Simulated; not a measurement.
**LiSi2O4: from a guess to a relaxed structure**

Where does this trial cell of LiSi2O4 go when cell and atoms are let free?

Method: DFT PBE, scalar-relativistic, plane waves, PAW.

## (1) The structure to begin with

The structure is triclinic, space group P1 (No. 1). Conventional cell: a = 2.736 Å, b = 4.223 Å, c = 4.619 Å, α = 105.66°, β = 91.24°, γ = 98.98°. Li (site symmetry 1) is surrounded by 5 O at 1.81 to 1.86 Å and 4 Si at 2.28 to 2.45 Å. Si (site symmetry 1) has 6 O at 1.79 to 1.82 Å and 3 Li at 2.28 to 2.45 Å as nearest neighbours. Si (site symmetry 1) has 6 O at 1.79 to 1.82 Å and 1 Li at 2.42 Å as nearest neighbours. O (site symmetry 1) is surrounded by 3 Si at 1.79 to 1.82 Å and 1 Li at 1.82 Å. O (site symmetry 1) is surrounded by 3 Si at 1.79 to 1.82 Å and 2 Li at 1.83 to 1.86 Å. Around O (site symmetry 1) lie 3 Si at 1.79 to 1.82 Å and 1 Li at 1.81 Å.

Structure file:

```cif
data_structure
_symmetry_space_group_name_H-M 'P 1'
_symmetry_Int_Tables_number 1
_cell_length_a 2.7355
_cell_length_b 4.2232
_cell_length_c 4.6193
_cell_angle_alpha 105.661
_cell_angle_beta 91.240
_cell_angle_gamma 98.976
_cell_volume 50.64
loop_
_atom_site_label
_atom_site_type_symbol
_atom_site_fract_x
_atom_site_fract_y
_atom_site_fract_z
_atom_site_occupancy
Li1 Li 0.94155 0.75961 0.10556 1
Si1 Si 0.55640 0.22559 0.05640 1
Si2 Si 0.05640 0.22559 0.55640 1
O1 O 0.61444 0.45118 0.77846 1
O2 O 0.11444 0.45118 0.27846 1
O3 O 0.49835 0.00000 0.33434 1
O4 O 0.99835 0.00000 0.83434 1
```

A structure generator made this guess: Li between sheets of the CoO2 type, stage 1 (P1, No. 1). Lengths come from tabulated atomic sizes and are only a guess.

## (2) A first look at the guess

input.yaml

```yaml
crystal:
  lattice:
    - [2.73551818, 0.0, 0.0]
    - [-0.65889288, 4.1715193, 0.0]
    - [-0.09994668, -1.27816356, 4.43777351]
  atoms:
    - { symbol: Li, position: [0.94155436, 0.75961361, 0.10556496] }
    - { symbol: Si, position: [0.55639692, 0.22558766, 0.05639692] }
    - { symbol: Si, position: [0.05639692, 0.22558766, 0.55639692] }
    - { symbol: O, position: [0.61444479, 0.45117532, 0.77845539] }
    - { symbol: O, position: [0.11444479, 0.45117532, 0.27845539] }
    - { symbol: O, position: [0.49834904, 0.0, 0.33433844] }
    - { symbol: O, position: [0.99834904, 0.0, 0.83433844] }
basis:
  ecutwfc: 420
kpoints:
  mp_grid: { grid: [6, 4, 4] }
hamiltonian:
  xc: pbe
scf:
  occupations: { method: gaussian, width: 0.1 }
  lower_state_search: "off"
output:
  forces: true
  stress: true
  eigenvalues: true
```

On the command line:

```
$ dft run input.yaml --threads 1 --pin off --max-ram 2560MiB --backend cpu --events-out ev --progress --plain --runs-dir out
```

Standard output (excerpt; [...] marks lines left out):

```text
Warning: RAYON_NUM_THREADS=1 ignored (pool sized by the plan → 1); use --threads N
[...]
Pseudopotentials: kind: paw
Pseudopotential: Li, paw, valence charge 3, recommended cutoff 420 eV (normal), Li.paw
Pseudopotential: Si, paw, valence charge 4, recommended cutoff 420 eV (normal), Si.paw
Pseudopotential: O, paw, valence charge 6, recommended cutoff 420 eV (normal), O.paw
Functional definition: PBE
[...]
Crystal: 7 atoms, lattice volume = 50.641 Å³
Basis set: ecut = 420 eV, 979 PW (Γ), exchange–correlation on 40×60×64 points (8 copies of the dense FFT grid, shifted against one another)
Bands: 25, of which v1, the nominal top of the filled ones, is band 18 counted from 1 (17 counted from 0)
Symmetry: 1 space group operations
[...]
E sigma→0 (E₀):  -3746.088616 eV
Entropy (-TS):   -0.008039 eV (-1.148 meV/atom)
Fermi energy:    17.267918 eV
[...]
--- Forces (eV/Å), atoms counted from 1 ---
  atom   1  Li     0.22510877    -0.59053733    -0.23828311
  atom   2  Si    -0.34937146     0.08210082    -0.57199210
  atom   3  Si    -0.02371630     0.66825530     1.00587793
  atom   4  O     -0.46344978    -0.13085330    -0.12758799
  atom   5  O     -0.27556480     0.02796835     0.15607395
  atom   6  O      0.43430275    -0.13897458    -0.27085496
  atom   7  O      0.45267246     0.08200046     0.04679253
[...]
--- Stress (GPa, compression-positive) ---
       57.028504       7.890856       2.868220
        7.890849      74.203366       0.381514
        2.868224       0.381506      48.936913
  P = ⅓ Tr σ = 60.0563 GPa (600.563 kbar)
--- Band table (eV; the first three rows and the last of 52) ---
[... band rows left out ...]
[...]
```

Run time: 6.6 s. Hardware: 1 thread of Arm Neoverse V2, shared host; peak memory 0.34 GiB.

The probe gives pressure 60.1 GPa, largest force 1.21 eV/Å, gap on this mesh none (metal). A guess like this is first relaxed loosely on the coarse mesh.

## (3) Spin check on a coarse mesh

input.yaml

```yaml
crystal:
  lattice:
    - [2.73551818, 0.0, 0.0]
    - [-0.65889288, 4.1715193, 0.0]
    - [-0.09994668, -1.27816356, 4.43777351]
  atoms:
    - { symbol: Li, position: [0.94155436, 0.75961361, 0.10556496] }
    - { symbol: Si, position: [0.55639692, 0.22558766, 0.05639692] }
    - { symbol: Si, position: [0.05639692, 0.22558766, 0.55639692] }
    - { symbol: O, position: [0.61444479, 0.45117532, 0.77845539], spin: 1.0 }
    - { symbol: O, position: [0.11444479, 0.45117532, 0.27845539], spin: 1.0 }
    - { symbol: O, position: [0.49834904, 0.0, 0.33433844], spin: 1.0 }
    - { symbol: O, position: [0.99834904, 0.0, 0.83433844], spin: 1.0 }
basis:
  ecutwfc: 420
kpoints:
  mp_grid: { grid: [6, 4, 4] }
hamiltonian:
  xc: pbe
scf:
  occupations: { method: gaussian, width: 0.1 }
  lower_state_search: "off"
output:
  forces: true
  stress: true
  eigenvalues: true
  populations: true
magnetization:
  spin_polarized: true
```

On the command line:

```
$ dft run input.yaml --threads 1 --pin off --max-ram 2560MiB --backend cpu --events-out ev --progress --plain --runs-dir out
```

Standard output (excerpt; [...] marks lines left out):

```text
[...]
SCF converged after 16 iterations
Magnetization: -0.0000 μB (17.5000 up, 17.5000 down)
Absolute magnetization: 0.0000 μB (∫|ρ↑−ρ↓|, with the PAW one-centre terms)
Spin contamination: 0.0000 ħ² per cell (⟨S²⟩ above its minimum at these occupations)
[...]
Free energy (F): -3746.092635 eV
[...]
E sigma→0 (E₀):  -3746.088616 eV
Entropy (-TS):   -0.008039 eV (-1.148 meV/atom)
Fermi energy:    17.267876 eV
[...]
  P = ⅓ Tr σ = 60.0563 GPa (600.563 kbar)
--- Band table (eV; the first three rows and the last of 104) ---
[... band rows left out ...]
[...]
--- Löwdin populations: 7 sites ---
  site symbol       q [e]    m [muB]
     0     Li      2.2714    -0.0000
     1     Si      2.6004    -0.0000
     2     Si      2.5362    -0.0000
     3      O      6.7452    -0.0000
     4      O      6.7448    -0.0000
     5      O      6.7768    -0.0000
     6      O      6.7433    -0.0000
  spilling = 0.016625 (of n_electrons = 35.000000)
```

It took 28 s on 1 thread of Arm Neoverse V2, shared host; peak memory 0.4 GiB.

Site by site:

```
atom  Löwdin electrons
 Li1              2.27
 Si2              2.60
 Si3              2.54
  O4              6.75
  O5              6.74
  O6              6.78
  O7              6.74
```

The Löwdin counts miss 0.58 of the 35 electrons, which the atomic orbitals do not span, so they are no charges.

The same cell is solved with trial moments on O. The largest site moment that stays is 0.00 μB and the cell's total 0.00 μB. The workflow keeps spin only above 0.25 μB on a site, so the next run goes without spin.

[end of part 1 of 3]
